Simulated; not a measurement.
**Sn3O4: lattice vibrations and screening**

Aim: for Sn3O4, find the equilibrium cell, relax to small forces and stress, compute the phonons at Γ and, if it has a gap, its response to an electric field and read the electric field gradients at the nuclei.

Method: DFT PBEsol, scalar-relativistic, plane waves, PAW.

## 1. The structure to begin with

It takes space group P2/c (No. 13, monoclinic). Conventional cell: a = 7.191 Å, b = 5.854 Å, c = 6.104 Å, α = 90.00°, β = 90.12°, γ = 90.00°. Sn (site symmetry 1) is surrounded by 4 O at 2.09 to 2.11 Å. Sn (site symmetry -1) has 4 O at 2.24 to 2.27 Å as nearest neighbours. O (site symmetry 1) has 3 Sn at 2.09 to 2.24 Å as nearest neighbours. O (site symmetry 1) is surrounded by 3 Sn at 2.11 to 2.27 Å.

Structure file:

```
CELL_PARAMETERS angstrom
7.19130 0.00000 0.00000
0.00000 5.85391 0.00000
-0.01252 0.00000 6.10358
ATOMIC_POSITIONS crystal
Sn 0.79950 0.49933 0.24148
Sn 0.20050 0.49933 0.25852
Sn 0.20050 0.50067 0.75852
Sn 0.79950 0.50067 0.74148
Sn 0.50000 0.00000 0.00000
Sn 0.50000 0.00000 0.50000
O 0.71115 0.28128 0.99128
O 0.28885 0.28128 0.50872
O 0.28885 0.71872 0.00872
O 0.71115 0.71872 0.49128
O 0.27110 0.26742 0.00786
O 0.72889 0.26742 0.49214
O 0.72889 0.73259 0.99214
O 0.27110 0.73259 0.50786
```

The structure comes from the Materials Project (structure only).

## 2. Probe: one point at the start

Contents of input.yaml:

```yaml
crystal:
  lattice:
    - [7.1913031934, 0.0, 0.0]
    - [0.0, 5.853911, 0.0]
    - [-0.0125185956, 0.0, 6.1035832659]
  atoms:
    - { symbol: Sn, position: [0.799496, 0.499326, 0.241482] }
    - { symbol: Sn, position: [0.200504, 0.499326, 0.258518] }
    - { symbol: Sn, position: [0.200504, 0.500674, 0.758518] }
    - { symbol: Sn, position: [0.799496, 0.500674, 0.741482] }
    - { symbol: Sn, position: [0.5, 0.0, 0.0] }
    - { symbol: Sn, position: [0.5, 0.0, 0.5] }
    - { symbol: O, position: [0.711148, 0.281283, 0.991283] }
    - { symbol: O, position: [0.288852, 0.281283, 0.508717] }
    - { symbol: O, position: [0.288852, 0.718717, 0.008717] }
    - { symbol: O, position: [0.711148, 0.718717, 0.491283] }
    - { symbol: O, position: [0.271105, 0.267415, 0.007864] }
    - { symbol: O, position: [0.728895, 0.267415, 0.492136] }
    - { symbol: O, position: [0.728895, 0.732585, 0.992136] }
    - { symbol: O, position: [0.271105, 0.732585, 0.507864] }
basis:
  ecutwfc: 420
kpoints:
  mp_grid: { grid: [4, 4, 4] }
hamiltonian:
  xc: pbesol
scf:
  occupations: { method: gaussian, width: 0.1 }
output:
  forces: true
  stress: true
  eigenvalues: true
```

On the command line:

```bash
$ dft run input.yaml --threads 4 --pin off --max-ram 12288MiB --backend cpu --events-out ev --progress --plain --runs-dir out
```

The program printed (excerpt; [...] marks lines left out):

```text
[...]
SCF converged after 9 iterations
Free energy (F): -40181.910848 eV
[...]
E sigma→0 (E₀):  -40181.908612 eV
Entropy (-TS):   -0.004472 eV (-0.319 meV/atom)
Fermi energy:    6.829077 eV
[...]
--- Forces (eV/Å), atoms counted from 1 ---
  atom   1  Sn    -0.26582721     0.01684774     0.03738407
  atom   2  Sn     0.26582721     0.01684774    -0.03738407
  atom   3  Sn     0.26582721    -0.01684774    -0.03738407
  atom   4  Sn    -0.26582721    -0.01684774     0.03738407
  atom   5  Sn     0.00000000     0.00000000     0.00000000
  atom   6  Sn     0.00000000     0.00000000     0.00000000
  atom   7  O      0.07060977     0.13268436     0.05816643
  atom   8  O     -0.07060977     0.13268436    -0.05816643
[...]
--- Stress (GPa, compression-positive) ---
       -2.870116       0.000000       0.066974
        0.000000      -4.164896       0.000000
        0.066974       0.000000      -4.665989
  P = ⅓ Tr σ = -3.9003 GPa (-39.003 kbar)
--- Band table (eV; the first three rows and the last of 30) ---
[...]
```

It took 11 s on 4 threads of Arm Neoverse V2, shared host; peak memory 1 GiB.

From the probe: pressure -3.9 GPa, largest force 0.27 eV/Å, gap on this mesh none (metal). The gap decides the next run's mesh: 6×6×6 points.

## 3. The relaxation

Changes to input.yaml since step 2:

```diff
@@ -23,3 +23,3 @@
 kpoints:
-  mp_grid: { grid: [4, 4, 4] }
+  mp_grid: { grid: [6, 6, 6] }
 hamiltonian:
@@ -32 +32,6 @@
   eigenvalues: true
+relax:
+  adjacent_minimum: "off"
+  f_tol: 0.005
+  max_steps: 80
+  cell: { stress_tol: 0.05 }
```

On the command line:

```bash
$ dft run input.yaml --threads 4 --pin off --max-ram 12288MiB --backend cpu --events-out ev --progress --plain --runs-dir out
```

The program printed:

```text
Warning: RAYON_NUM_THREADS=4 ignored (pool sized by the plan → 4); use --threads N
Engine: dft, aarch64-unknown-linux-gnu
Pseudopotentials: kind: paw
Pseudopotential: Sn, paw, valence charge 14, recommended cutoff 420 eV (normal), Sn.paw
Pseudopotential: O, paw, valence charge 6, recommended cutoff 420 eV (normal), O.paw
Functional definition: PBEsol
  exchange = pbesol_x
  correlation = pbesol_c
Crystal: 14 atoms, lattice volume = 256.944 Å³
Basis set: ecut = 420 eV, 5011 PW (Γ), exchange–correlation on 100×80×90 points (8 copies of the dense FFT grid, shifted against one another)
Bands: 80, of which v1, the nominal top of the filled ones, is band 66 counted from 1 (65 counted from 0)
Symmetry: 4 space group operations
Space group: P2/c (ITA 13), of the structure as read, at distance tolerance 6.4e-5 Å
k-points: 80 of 216
Non-local potential: Sn, projectors of the file, l = 0: 2, l = 1: 2, l = 2: 2, l = 3: 2
Non-local potential: O, projectors of the file, l = 0: 2, l = 1: 2, l = 2: 1
PAW form: soft (Blöchl's): semilocal exchange-correlation on the pseudo side does not see the compensation charge
PAW frozen core: Sn, regenerated for the run's functional, and the local potential with it (the file was generated under x = pbe(κ = 0.804, μ = 0.2195149727645171), c = pbe(β = 0.06672455060314922))
PAW frozen core: O, regenerated for the run's functional, and the local potential with it (the file was generated under x = pbe(κ = 0.804, μ = 0.2195149727645171), c = pbe(β = 0.06672455060314922))
PAW one-centre angular grid: Sn, 590 points (default); XC on 64 Gauss nodes
PAW one-centre angular grid: O, 110 points (default); XC on 64 Gauss nodes
Initial density: superposition of atomic densities (neutral atoms: chi_scale 0, normalization atom), corrected by the library's trained network
Initial wavefunctions: pseudopotential atomic-orbital guess
Functional: x = pbesol(κ = 0.804, μ = 0.12345679012345678), c = pbesol(β = 0.046)
SCF iter   1: F=—  HF=-40182.006788 eV  |F-HF|=—  |Δ(HF+E_count)|=         —  Δρ=1.29e-2  dr2=3.91e-1  ethr=1.77e-3  ⟨swp⟩=6.4  Hψ=25643  notcnv=0  defer=29
preconditioner: auto → Resta (q_TF=auto, 2.442 Å⁻¹)  ε∞=3.2  [insulator: Δε(μ)=0.142 eV  Ē_g=17.751 eV  σ=0.100 eV  W_gap=0.67  n_scr=64 (ndim 8)  ℏωp=26.6 eV  f_vac=0.167  D(μ)=0.40/eV (n_scr^D=0)  ε∞_Penn≈3.2]
SCF iter   2: F=—  HF=-40181.925014 eV  |F-HF|=—  |Δ(HF+E_count)|=   8.18e-2  Δρ=4.27e-3  dr2=3.81e-2  ethr=2.96e-4  ⟨swp⟩=2.0  Hψ=10079  notcnv=0  defer=599
SCF iter   3: F=—  HF=-40181.916964 eV  |F-HF|=—  |Δ(HF+E_count)|=   8.05e-3  Δρ=1.29e-3  dr2=5.53e-3  ethr=2.89e-5  ⟨swp⟩=2.0  Hψ=8086  notcnv=0  defer=599
SCF iter   4: F=—  HF=-40181.916941 eV  |F-HF|=—  |Δ(HF+E_count)|=   2.29e-5  Δρ=8.66e-4  dr2=1.99e-3  ethr=4.19e-6  ⟨swp⟩=2.3  Hψ=9416  notcnv=0  defer=599
SCF iter   5: F=—  HF=-40181.916717 eV  |F-HF|=—  |Δ(HF+E_count)|=   2.24e-4  Δρ=2.99e-4  dr2=2.97e-4  ethr=1.51e-6  ⟨swp⟩=2.0  Hψ=7829  notcnv=0  defer=599
SCF iter   6: F=—  HF=-40181.916742 eV  |F-HF|=—  |Δ(HF+E_count)|=   2.58e-5  Δρ=8.16e-5  dr2=3.29e-5  ethr=2.25e-7  ⟨swp⟩=2.0  Hψ=7958  notcnv=0  defer=599
SCF iter   7: F=—  HF=-40181.916740 eV  |F-HF|=—  |Δ(HF+E_count)|=   2.24e-6  Δρ=2.90e-5  dr2=4.14e-6  ethr=2.49e-8  ⟨swp⟩=2.4  Hψ=9638  notcnv=0  defer=599
SCF iter   8: F=—  HF=-40181.916744 eV  |F-HF|=—  |Δ(HF+E_count)|=   4.28e-6  Δρ=1.03e-5  dr2=4.28e-7  ethr=3.14e-9  ⟨swp⟩=2.0  Hψ=10870  notcnv=0  defer=599
SCF iter   9: F=-40181.916745 eV  HF=-40181.916745 eV  |F-HF|=1.16e-7  |Δ(HF+E_count)|=   8.98e-7  Δρ=2.75e-6  dr2=3.49e-8  ethr=7.58e-11  ⟨swp⟩=12.0  Hψ=30240  notcnv=0
SCF 1 converged in 9 iterations: F = -40181.916745 eV  dr2 = 3.49e-8
relax step   1: F+E_penalty+E_count = -40181.91674549 eV  Δ(F+E_penalty+E_count) = +0.000e0 eV  max|allowed force component| = 2.680e-1 eV/Å  Δτ_max = 0.0000 Å  P = -3.948 GPa  Ω = 256.944 Å³  (9 SCF iters, dr2 threshold 1.00e-7 eV, accepted)
[... from here on, the SCF cycles and remarks between the steps are left out ...]
relax step   2: F+E_penalty+E_count = -40182.02937730 eV  Δ(F+E_penalty+E_count) = -1.126e-1 eV  max|allowed force component| = 5.294e-1 eV/Å  Δτ_max = 0.0845 Å  P = +1.166 GPa  Ω = 242.889 Å³  energy of the carried Pulay correction = +4.601e-2 eV  (8 SCF iters, dr2 threshold 1.40e-6 eV, accepted)
relax step   3: F+E_penalty+E_count = -40182.08878986 eV  Δ(F+E_penalty+E_count) = -5.941e-2 eV  max|allowed force component| = 4.138e-2 eV/Å  Δτ_max = 0.0407 Å  P = -0.030 GPa  Ω = 247.317 Å³  energy of the carried Pulay correction = +3.123e-2 eV  (7 SCF iters, dr2 threshold 1.40e-6 eV, accepted)
relax step   4: F+E_penalty+E_count = -40182.09055081 eV  Δ(F+E_penalty+E_count) = -1.761e-3 eV  max|allowed force component| = 3.078e-2 eV/Å  Δτ_max = 0.0056 Å  P = +0.002 GPa  Ω = 247.316 Å³  energy of the carried Pulay correction = +3.124e-2 eV  (6 SCF iters, dr2 threshold 1.44e-7 eV, accepted)
relax step   5: F+E_penalty+E_count = -40182.09767000 eV  Δ(F+E_penalty+E_count) = -7.119e-3 eV  max|allowed force component| = 1.089e-2 eV/Å  Δτ_max = 0.0502 Å  P = -0.012 GPa  Ω = 247.402 Å³  energy of the carried Pulay correction = +3.095e-2 eV  (8 SCF iters, dr2 threshold 5.92e-8 eV, accepted)
relax step   6: F+E_penalty+E_count = -40182.09361025 eV  Δ(F+E_penalty+E_count) = +4.060e-3 eV  max|allowed force component| = 1.082e-1 eV/Å  Δτ_max = 0.0077 Å  P = +0.082 GPa  Ω = 247.806 Å³  energy of the carried Pulay correction = +2.962e-2 eV  (7 SCF iters, dr2 threshold 7.64e-9 eV, rejected (line search))
relax step   7: F+E_penalty+E_count = -40182.09775081 eV  Δ(F+E_penalty+E_count) = -8.081e-5 eV  max|allowed force component| = 3.827e-3 eV/Å  Δτ_max = 0.0038 Å  P = -0.003 GPa  Ω = 247.417 Å³  energy of the carried Pulay correction = +3.090e-2 eV  (9 SCF iters, accepted)
relax step   8: F+E_penalty+E_count = -40182.09766164 eV  Δ(F+E_penalty+E_count) = +8.916e-5 eV  max|allowed force component| = 8.577e-3 eV/Å  Δτ_max = 0.0068 Å  P = -0.010 GPa  Ω = 247.459 Å³  energy of the carried Pulay correction = +3.077e-2 eV  (8 SCF iters, accepted)
relax step   9: F+E_penalty+E_count = -40182.09782956 eV  Δ(F+E_penalty+E_count) = -1.679e-4 eV  max|allowed force component| = 1.474e-4 eV/Å  Δτ_max = 0.0012 Å  P = +0.001 GPa  Ω = 247.414 Å³  energy of the carried Pulay correction = +3.092e-2 eV  (6 SCF iters, dr2 threshold 4.60e-9 eV, accepted)
relax step  10: F+E_penalty+E_count = -40182.07169281 eV  Δ(F+E_penalty+E_count) = +2.614e-2 eV  max|allowed force component| = 8.901e-4 eV/Å  Δτ_max = 0.0000 Å  P = -0.162 GPa  Ω = 247.414 Å³  stress off target by 1.83e-1 GPa  SCF on the basis re-selected at this cell (its energy is not comparable with the rows above)  (8 SCF iters)
relax step  11: F+E_penalty+E_count = -40182.07346078 eV  Δ(F+E_penalty+E_count) = -1.768e-3 eV  max|allowed force component| = 3.288e-3 eV/Å  Δτ_max = 0.0014 Å  P = +0.019 GPa  Ω = 246.940 Å³  energy of the carried Pulay correction = +1.563e-3 eV  (6 SCF iters, dr2 threshold 8.33e-8 eV, accepted)
relax step  12: F+E_penalty+E_count = -40182.07203032 eV  Δ(F+E_penalty+E_count) = +1.430e-3 eV  max|allowed force component| = 3.366e-3 eV/Å  Δτ_max = 0.0000 Å  P = +0.014 GPa  Ω = 246.940 Å³  stress off target by 2.95e-2 GPa  SCF on the basis re-selected at this cell (its energy is not comparable with the rows above)  (6 SCF iters)
basis re-selected at this cell: Δ(F+E_penalty+E_count) = +1.430e-3 eV, ΔP = -0.005 GPa vs the last step (what re-selecting the basis moved, of the pressure what is left beyond the Pulay correction that the steps carried, after the strain that the cell walked since its last selection, with what the two solves' SCF thresholds leave and, on support functions, any second-order correction that the steps lacked; it is no measure of the basis error at this ecutwfc). This SCF's stress stands 2.95e-2 GPa from its target on what of the cell is left free (relax.cell.stress_tol is 5.00e-2 GPa) and its largest allowed force component is 3.37e-3 eV/Å (relax.f_tol is 5.00e-3 eV/Å): within both
SCF converged after 6 iterations
Free energy (F): -40182.072030 eV
Harris-Foulkes:  -40182.072030 eV  (|F-HF|=2.76e-10)
Internal energy: -40182.070854 eV  (E = F + TS)
E sigma→0 (E₀):  -40182.071442 eV
Entropy (-TS):   -0.001176 eV (-0.084 meV/atom)
Fermi energy:    7.502645 eV
--- Per-component energies (eV) ---
  E_band       = -805.617673
  E_kinetic    = 2522.941635
  E_local      = -10679.497819  (includes V_loc(G=0)·N_el)
  E_nonlocal   = 213.718746
  E_hartree    = 5459.995990
  E_xc         = -2846.959898
  E_vxc        = -1317.355235  (∫ρ·V_xc dr)
  E_paw        = -25642.609574  (= ΣΔE_a)
  E_vpaw       = -2465.435515  (= ΣTr[D̂ρ^β])
  E_aug_tail   = 0.019208  (compensation charges beyond the density's cutoff)
  E_ewald      = -9211.670485
  E_core_change = 1.991342  (= ΣΔE_core)
  E_smearing   = -0.001176  (= −TS)
  E_closure    = 0.000000  (closes the sum)
  Σ components = -40182.072030   (vs F -40182.072030, Δ=0.00e0)
--- Forces (eV/Å), atoms counted from 1 ---
  atom   1  Sn    -0.00336592     0.00001896    -0.00003452
  atom   2  Sn     0.00336592     0.00001896     0.00003452
  atom   3  Sn     0.00336592    -0.00001896     0.00003452
  atom   4  Sn    -0.00336592    -0.00001896    -0.00003452
  atom   5  Sn     0.00000000     0.00000000     0.00000000
  atom   6  Sn     0.00000000     0.00000000     0.00000000
  atom   7  O     -0.00008797     0.00003240    -0.00005593
  atom   8  O      0.00008797     0.00003240     0.00005593
  atom   9  O      0.00008797    -0.00003240     0.00005593
  atom  10  O     -0.00008797    -0.00003240    -0.00005593
  atom  11  O      0.00007949     0.00002590     0.00002894
  atom  12  O     -0.00007949     0.00002590    -0.00002894
  atom  13  O     -0.00007949    -0.00002590    -0.00002894
  atom  14  O      0.00007949    -0.00002590     0.00002894
  max |Σ_I F_I| component: 0.00e0 eV/Å
--- Stress (GPa, compression-positive) ---
       -0.000335       0.000000       0.000717
        0.000000       0.011589      -0.000000
        0.000717      -0.000000       0.029483
  P = ⅓ Tr σ = 0.0136 GPa (0.136 kbar)
--- Band table (eV; the first three rows and the last of 80) ---
  k-point 0: bands = ["-14.6499", "-14.6286", "-14.5206", "-14.3694", "-14.2093", "-14.0796", "-14.0262", "-14.0242", "-13.9763", "-13.9249", "-13.9048", "-13.8624", "-13.8561", "-13.8448", "-13.8104", "-13.7948", "-13.7633", "-13.7391", "-13.6570", "-13.6167", "-13.4767", "-13.4617", "-13.4091", "-13.2643", "-13.2606", "-13.2447", "-13.2290", "-13.1264", "-13.1244", "-13.1114", "-11.4232", "-11.1193", "-10.7170", "-10.6288", "-10.4975", "-9.9980", "-9.2230", "-8.8127", "-2.1813", "-1.1113", "-0.0882", "-0.0074", "0.1934", "1.3489", "1.7562", "2.0587", "2.3659", "2.3779", "2.5907", "3.5562", "3.8910", "3.9652", "4.1018", "4.1445", "4.1991", "4.5739", "4.9357", "5.0330", "5.2147", "5.2681", "5.3329", "5.6374", "5.7323", "5.9289", "7.1101", "7.1891", "7.6316", "7.9173", "10.0194", "10.0580", "10.3263", "10.9453", "11.5999", "13.0583", "13.2512", "13.4051", "13.7158", "13.9041", "14.2590", "14.5221"]
[... 3 lines left out ...]
--- Relaxed structure (10 steps of the walk, 9 accepted, 2 SCFs on fresh bases) ---
  F+E_penalty+E_count = -40182.07203032 eV   max|allowed force component| = 3.366e-3 eV/Å   (the final SCF, on the basis selected at the relaxed cell)
  cell:  # Å, volume = 246.9395 Å³
    - [7.097043239398002, 0.0, 0.0071756912930199725]
    - [0.0, 5.774015757904802, 0.0]
    - [-0.006264175457619433, 0.0, 6.026077331166511]
  atoms:
    - { symbol: Sn, position: [0.7989959671322443, 0.4999997734210151, 0.25000914890058645] }
    - { symbol: Sn, position: [0.2010040328677557, 0.4999997734210151, 0.24999085109941366] }
    - { symbol: Sn, position: [0.20100403286775573, 0.5000002265789851, 0.7499908510994138] }
    - { symbol: Sn, position: [0.7989959671322442, 0.5000002265789851, 0.7500091489005865] }
    - { symbol: Sn, position: [0.5000000000000001, -8.202151969622322e-20, 2.168404344971009e-19] }
    - { symbol: Sn, position: [0.5000000000000001, -8.202151969622322e-20, 0.5000000000000001] }
    - { symbol: O, position: [0.719660648523526, 0.2730094596103344, 1.0000067344266979] }
    - { symbol: O, position: [0.2803393514764741, 0.2730094596103344, 0.4999932655733022] }
    - { symbol: O, position: [0.2803393514764741, 0.7269905403896655, -6.734426697783491e-6] }
    - { symbol: O, position: [0.719660648523526, 0.7269905403896655, 0.5000067344266979] }
    - { symbol: O, position: [0.2803415402287762, 0.27301121722285265, -6.582283271501185e-6] }
    - { symbol: O, position: [0.7196584597712238, 0.27301121722285265, 0.5000065822832716] }
    - { symbol: O, position: [0.719658459771224, 0.7269887827771474, 1.0000065822832718] }
    - { symbol: O, position: [0.2803415402287762, 0.7269887827771474, 0.4999934177167287] }
```

Wall time 5.8 min (4 threads of Arm Neoverse V2, shared host); peak memory 1.5 GiB.

The steps of the relaxation:

```
step  E - E(step 1) (eV/cell)  largest force component (eV/Å)  pressure (GPa)  volume (Å³)
   1                   0.0000                          0.2680           -3.95       256.94
   2                  -0.1126                          0.5294            1.17       242.89
   3                  -0.1720                          0.0414           -0.03       247.32
   4                  -0.1738                          0.0308            0.00       247.32
   5                  -0.1809                          0.0109           -0.01       247.40
   6                  -0.1769                          0.1082            0.08       247.81
   7                  -0.1810                          0.0038            0.00       247.42
   8                  -0.1809                          0.0086           -0.01       247.46
   9                  -0.1811                          0.0001            0.00       247.41
  10                  -0.1549                          0.0009           -0.16       247.41
  11                  -0.1567                          0.0033            0.02       246.94
  12                  -0.1553                          0.0034            0.01       246.94
```

Step 1 is the start. Steps 10, 12 each repeat the geometry before them on a plane-wave basis chosen anew, so the energy can jump there without any move. Step 6 was tried and not accepted.

|  | before | after | change |
| --- | --- | --- | --- |
| a (Å) | 7.191 | 7.097 | -1.3 % |
| b (Å) | 5.854 | 5.774 | -1.4 % |
| c (Å) | 6.104 | 6.026 | -1.3 % |
| β (°) | 90.12 | 90.00 | -0.1 % |
| volume (Å³/atom) | 18.35 | 17.64 | -3.9 % |
| shortest distance (Å) | 2.088 | 2.075 | -0.7 % |
| space group (0.01 Å) | P2/c | Pmmm | changed |

(Continued in part 2 of 4.)
